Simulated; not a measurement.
# Al2O3: freezing in a mode, part 3 of 3

The task, for Al2O3: freeze in mode 20 at growing amplitude.

DFT PBE, scalar-relativistic, plane waves, PAW. The steps go on from the part before.

## Step 15: Changing settings: dr2_threshold 1.0e-08, spin_polarized true

Input file input.yaml:

```yaml
crystal:
  lattice:
    - [2.4043544195, 1.3881546713, 4.3744828561]
    - [-2.4043544195, 1.3881546713, 4.3744828561]
    - [0.0, -2.7763093427, 4.3744828561]
  atoms:
    - { symbol: Al, position: [0.853060999, 0.853060999, 0.853060999] }
    - { symbol: Al, position: [0.6487651348, 0.6487651348, 0.6487651348] }
    - { symbol: Al, position: [0.1487651348, 0.1487651348, 0.1487651348] }
    - { symbol: Al, position: [0.353060999, 0.353060999, 0.353060999] }
    - { symbol: O, position: [0.0593518303, 0.4469986455, 0.740569838] }
    - { symbol: O, position: [0.740569838, 0.0593518303, 0.4469986455] }
    - { symbol: O, position: [0.4469986455, 0.740569838, 0.0593518303] }
    - { symbol: O, position: [0.9469986455, 0.5593518303, 0.240569838] }
    - { symbol: O, position: [0.240569838, 0.9469986455, 0.5593518303] }
    - { symbol: O, position: [0.5593518303, 0.240569838, 0.9469986455] }
basis:
  ecutwfc: 420
kpoints:
  mp_grid: { grid: [6, 6, 6] }
hamiltonian:
  xc: pbe
scf:
  occupations: { method: gaussian, width: 0.05 }
  convergence: { dr2_threshold: 1.0e-08 }
output:
  forces: true
  eigenvalues: true
  stress: true
magnetization:
  spin_polarized: true
```

Launch:

```bash
dft run input.yaml --threads 2 --pin off --max-ram 5120MiB --backend cpu --events-out ev --progress --plain --runs-dir out
```

Output:

```text
Warning: output.stress: scf.convergence.dr2_threshold = 1e-8 eV is looser than the 1e-9 eV advised for a printed stress (1e-10 eV for each atom of the cell: 10). What an SCF threshold leaves in a stress goes as its square root, and in the free energy as the threshold itself, and one threshold admits the most on a small cell: of the crystals measured, under no hybrid functional and no lock of the moments, on runs that ended without the residual-converged pass, on stresses that held no estimate of that error, the worst erred by over 100 MPa in a component at 1e-7 eV an atom and by under 5 at 1e-10. Set scf.convergence.dr2_threshold to 1e-9 eV or tighter. The threshold is an SCF's pass mark: one that does not reach it within its budget of iterations ends unconverged, or closes short of it on a stop that the run arms, and scf.convergence.dr2_threshold's page says what that costs each kind of run
Warning: RAYON_NUM_THREADS=2 ignored (pool sized by the plan → 2); use --threads N
Engine: dft, aarch64-unknown-linux-gnu
Pseudopotentials: kind: paw
Pseudopotential: Al, paw, valence charge 3, recommended cutoff 420 eV (normal), Al.paw
Pseudopotential: O, paw, valence charge 6, recommended cutoff 420 eV (normal), O.paw
Functional definition: PBE
  parameter kappa = 0.804
  parameter beta = 0.06672455060314922
  exchange = pbe_x(kappa = kappa, mu = beta*pi^2/3)
  correlation = pbe_c(beta = beta)
Crystal: 10 atoms, lattice volume = 87.602 Å³
Basis set: ecut = 420 eV, 1707 PW (Γ), exchange–correlation on 72×72×72 points (8 copies of the dense FFT grid, shifted against one another)
Bands: 34, of which v1, the nominal top of the filled ones, is band 24 counted from 1 (23 counted from 0)
Symmetry: 6 space group operations
Space group: R3c (ITA 161), of the structure as read, at distance tolerance 4.4e-5 Å
k-points: 32 of 216 (time reversal used)
Non-local potential: Al, projectors of the file, l = 0: 2, l = 1: 2, l = 2: 1
Non-local potential: O, projectors of the file, l = 0: 2, l = 1: 2, l = 2: 1
PAW form: soft (Blöchl's): semilocal exchange-correlation on the pseudo side does not see the compensation charge
PAW one-centre angular grid: Al, 110 points (default); XC on 64 Gauss nodes
PAW one-centre angular grid: O, 110 points (default); XC on 64 Gauss nodes
Initial density: superposition of atomic densities (chi_scale 0.1, normalization cell, long waves kept (reshape's long-wave potential 0.00 eV rms))
Initial wavefunctions: pseudopotential atomic-orbital guess
Functional: x = pbe(κ = 0.804, μ = 0.2195149727645171), c = pbe(β = 0.06672455060314922)
SCF iter   1: F=—  HF=-5573.239571 eV  |F-HF|=—  |Δ(HF+E_count)|=         —  Δρ=6.26e-2 (↑6.26e-2 ↓6.26e-2)  dr2=1.33e1  dr2_m=0.00e0  M=0.000 μB ∫|m|=0.000 μB  β_m=0.30  ethr=3.10e-3  ⟨swp⟩=7.1  Hψ=5376  notcnv=0  defer=17
preconditioner: auto → Resta (q_TF=auto, 2.468 Å⁻¹)  ε∞=3.3  [insulator: Δε(μ)=6.862 eV  Ē_g=18.123 eV  σ=0.050 eV  W_gap=1.00  n_scr=20 (ndim 8)  ℏωp=27.5 eV  f_vac=0.000  D(μ)=0.00/eV (n_scr^D=0)  ε∞_Penn≈3.3]
spin=Collinear: Resta preconditioning applied to the charge; magnetization (m = ρ↑ − ρ↓) channel mixes plain (no charge-response kernel on spin).
SCF iter   2: F=—  HF=-5570.237944 eV  |F-HF|=—  |Δ(HF+E_count)|=    3.00e0  Δρ=2.94e-2 (↑2.94e-2 ↓2.94e-2)  dr2=3.09e0  dr2_m=0.00e0  M=0.000 μB ∫|m|=0.000 μB  β_m=0.42  ethr=3.10e-3  ⟨swp⟩=2.1  Hψ=2260  notcnv=0  defer=129
SCF iter   3: F=—  HF=-5569.528999 eV  |F-HF|=—  |Δ(HF+E_count)|=   7.09e-1  Δρ=1.33e-2 (↑1.33e-2 ↓1.33e-2)  dr2=3.05e-1  dr2_m=0.00e0  M=0.000 μB ∫|m|=0.000 μB  β_m=0.71  ethr=3.10e-3  ⟨swp⟩=2.0  Hψ=1786  notcnv=0  defer=129
SCF iter   4: F=—  HF=-5569.523165 eV  |F-HF|=—  |Δ(HF+E_count)|=   5.83e-3  Δρ=8.27e-4 (↑8.27e-4 ↓8.27e-4)  dr2=1.65e-3  dr2_m=0.00e0  M=0.000 μB ∫|m|=0.000 μB  β_m=0.85  ethr=6.35e-4  ⟨swp⟩=2.9  Hψ=1972  notcnv=0  defer=129
SCF iter   5: F=—  HF=-5569.524972 eV  |F-HF|=—  |Δ(HF+E_count)|=   1.81e-3  Δρ=2.37e-4 (↑2.37e-4 ↓2.37e-4)  dr2=1.51e-4  dr2_m=0.00e0  M=0.000 μB ∫|m|=0.000 μB  β_m=0.93  ethr=3.44e-6  ⟨swp⟩=2.2  Hψ=1671  notcnv=0  defer=129
SCF iter   6: F=—  HF=-5569.525192 eV  |F-HF|=—  |Δ(HF+E_count)|=   2.20e-4  Δρ=3.81e-5 (↑3.81e-5 ↓3.81e-5)  dr2=6.96e-6  dr2_m=0.00e0  M=0.000 μB ∫|m|=0.000 μB  β_m=0.96  ethr=3.15e-7  ⟨swp⟩=2.2  Hψ=1615  notcnv=0  defer=129
SCF iter   7: F=—  HF=-5569.525206 eV  |F-HF|=—  |Δ(HF+E_count)|=   1.48e-5  Δρ=6.58e-6 (↑6.58e-6 ↓6.58e-6)  dr2=1.22e-7  dr2_m=0.00e0  M=0.000 μB ∫|m|=0.000 μB  β_m=0.98  ethr=1.45e-8  ⟨swp⟩=2.0  Hψ=1713  notcnv=0  defer=129
SCF iter   8: F=-5569.525207 eV  HF=-5569.525207 eV  |F-HF|=2.11e-9  |Δ(HF+E_count)|=   1.07e-7  Δρ=8.45e-7 (↑8.45e-7 ↓8.45e-7)  dr2=2.26e-9  dr2_m=0.00e0  M=0.000 μB ∫|m|=0.000 μB  ethr=2.08e-11  ⟨swp⟩=12.4  Hψ=5860  notcnv=0
SCF 1 converged in 8 iterations: F = -5569.525207 eV  dr2 = 2.26e-9
SCF converged after 8 iterations
Magnetization: 0.0000 μB (24.0000 up, 24.0000 down)
Absolute magnetization: 0.0000 μB (∫|ρ↑−ρ↓|)
Spin contamination: 0.0000 ħ² per cell (⟨S²⟩ above its minimum at these occupations)
Per-site moments (μB) at R_I (Å): [(0.0, 0.7577203780996755), (0.0, 0.7885902398761966), (0.0, 0.7885902398761968), (0.0, 0.7577203780996755), (0.0, 0.7577203780996756), (0.0, 0.7577203780996755), (0.0, 0.7577203780996756), (0.0, 0.7577203780996757), (0.0, 0.7577203780996757), (0.0, 0.7577203780996755)]
Free energy (F): -5569.525207 eV
Harris-Foulkes:  -5569.525207 eV  (|F-HF|=2.11e-9)
Internal energy: -5569.525207 eV  (E = F + TS)
E sigma→0 (E₀):  -5569.525207 eV
Fermi energy:    10.274496 eV
--- Per-component energies (eV) ---
  E_band       = 52.885653
  E_kinetic    = 1178.600662
  E_local      = -2010.193860  (includes V_loc(G=0)·N_el)
  E_nonlocal   = 323.509949
  E_hartree    = 744.525925
  E_xc         = -612.339036
  E_vxc        = -695.444493  (∫ρ·V_xc dr)
  E_paw        = -2821.057773  (= ΣΔE_a)
  E_vpaw       = -232.652963  (= ΣTr[D̂ρ^β])
  E_aug_tail   = 0.015118  (compensation charges beyond the density's cutoff)
  E_ewald      = -2372.586192
  E_smearing   = -0.000000  (= −TS)
  E_closure    = -0.000000  (closes the sum)
  Σ components = -5569.525207   (vs F -5569.525207, Δ=0.00e0)
--- Forces (eV/Å), atoms counted from 1 ---
  atom   1  Al     0.00000000     0.00000000    -0.40343931
  atom   2  Al     0.00000000     0.00000000    -0.31711732
  atom   3  Al    -0.00000000     0.00000000    -0.31711732
  atom   4  Al    -0.00000000     0.00000000    -0.40343931
  atom   5  O     -0.04956490    -0.62407087     0.24018607
  atom   6  O      0.56524367     0.26911097     0.24018607
  atom   7  O     -0.51567877     0.35495989     0.24018607
  atom   8  O      0.04956490    -0.62407087     0.24018607
  atom   9  O      0.51567877     0.35495989     0.24018607
  atom  10  O     -0.56524367     0.26911097     0.24018607
  max |Σ_I F_I| component: 3.18e-6 eV/Å
--- Stress (GPa, compression-positive) ---
        0.618786       0.000000       0.000000
        0.000000       0.618786       0.000000
        0.000000       0.000000       0.334806
  P = ⅓ Tr σ = 0.5241 GPa (5.241 kbar)
--- Band table (eV; the first three rows and the last of 64) ---
  k-point 0 ↑: bands = ["-11.6355", "-9.4259", "-9.1632", "-9.1632", "-8.8584", "-8.8584", "0.6231", "1.5892", "1.9890", "1.9890", "3.0493", "3.2007", "3.2007", "4.1967", "4.5024", "5.9899", "5.9899", "6.1213", "6.1213", "6.8930", "6.8930", "7.3340", "7.3340", "7.3585", "13.1905", "16.2018", "17.7073", "18.6385", "18.6385", "18.8409", "19.5285", "19.5285", "19.6706", "20.5454"]
  k-point 1 ↑: bands = ["-11.4983", "-9.4927", "-9.2417", "-9.1881", "-8.9219", "-8.8693", "0.7715", "1.3666", "1.8059", "2.5466", "2.5753", "3.1449", "4.0126", "4.7174", "4.7832", "5.5210", "5.8818", "6.0235", "6.1820", "6.5185", "6.7096", "7.0363", "7.2970", "7.3183", "13.8218", "16.6533", "17.3316", "18.2697", "18.4813", "18.6429", "19.6426", "19.7365", "20.0917", "20.1024"]
  k-point 2 ↑: bands = ["-11.1090", "-9.9252", "-9.2126", "-9.1926", "-9.0553", "-8.9316", "0.9639", "1.4139", "1.6347", "2.4446", "3.1983", "3.6607", "4.4109", "5.0070", "5.1359", "5.2535", "5.5923", "5.7113", "5.9672", "6.0438", "6.5507", "6.8461", "7.1609", "7.1932", "15.1221", "16.8816", "17.0103", "17.6756", "18.1408", "18.6010", "19.4235", "19.5764", "20.0870", "20.5024"]
  k-point 31 ↓: bands = ["-10.6842", "-10.6842", "-9.0285", "-9.0285", "-9.0285", "-9.0285", "1.8914", "1.8914", "3.0691", "3.0691", "3.0691", "3.0691", "3.3694", "3.3694", "5.1976", "5.1976", "5.4409", "5.4409", "5.4409", "5.4409", "7.0040", "7.0040", "7.0040", "7.0040", "15.6818", "15.6818", "18.2147", "18.2147", "19.4268", "19.4269", "19.8260", "19.8260", "19.8260", "19.8260"]
```

Wall time 6.6 s (2 threads of Arm Neoverse V1, shared host); peak memory 0.37 GiB.

```
    run     ending  energy change  pressure (GPa)  gap (eV)  force (eV/Å)  cycles   time
step 14  converged              0             0.5      5.83          0.67       6  5.2 s
variant  converged   0.0 meV/atom             0.5      5.83          0.67       8  6.6 s
```

With the changed convergence setting and spin polarisation the energy stays within 0.5 meV/atom: no moment was seeded, so none could form, and both runs end non-magnetic.

## Step 16: Results of the scan

All points in order; energies are free energies above the reference cell:

```
 x (Å)  ΔE (meV/cell)  force along the mode (eV/Å)  pressure (GPa)  gap on the mesh (eV)
-0.300         6166.2                       46.661            33.9                  4.68
-0.150         1386.6                       19.171             8.2                  5.51
 0.000            0.0                        0.000             0.0                  5.85
 0.037           83.7                       -4.473             0.5                  5.83
 0.075          337.0                       -9.073             2.0                  5.78
 0.113          767.3                      -13.929             4.6                  5.67
 0.188         2211.7                      -24.930            12.9                  5.33
 0.225         3264.4                      -31.338            18.7                  5.13
 0.263         4571.9                      -38.534            25.7                  4.91
```

Not run, since symmetry makes them alike: 0.300 repeats -0.300, -0.225 repeats 0.225, 0.150 repeats -0.150, -0.075 repeats 0.075. Energy, pressure and gap are the same there.

## Step 17: Outcome

This closing draws on all 3 parts.

```
                                                                                           quantity          value
                                                                    harmonic wavenumber of the mode       549 cm⁻¹
                                                 the same from the force at an amplitude of 0.037 Å       551 cm⁻¹
                                                   step 6, run with ecutwfc 550 eV (against step 5)  -3.3 meV/atom
        step 10, run with mixing.algorithm broyden, mixing.beta 0.1, mixing.ndim 8 (against step 9)   0.0 meV/atom
step 12, run with occupations.method cold, occupations.width 0.1, n_extra_bands 8 (against step 11)   0.0 meV/atom
                     step 15, run with dr2_threshold 1.0e-08, spin_polarized true (against step 14)   0.0 meV/atom
```

The force at the smallest amplitude gives 551 cm⁻¹ against 549 cm⁻¹ from the phonon run, so the curve is close to a parabola there. The undisturbed cell stays the lowest of the sampled points. The gap on the mesh stays between 4.68 and 5.85 eV.
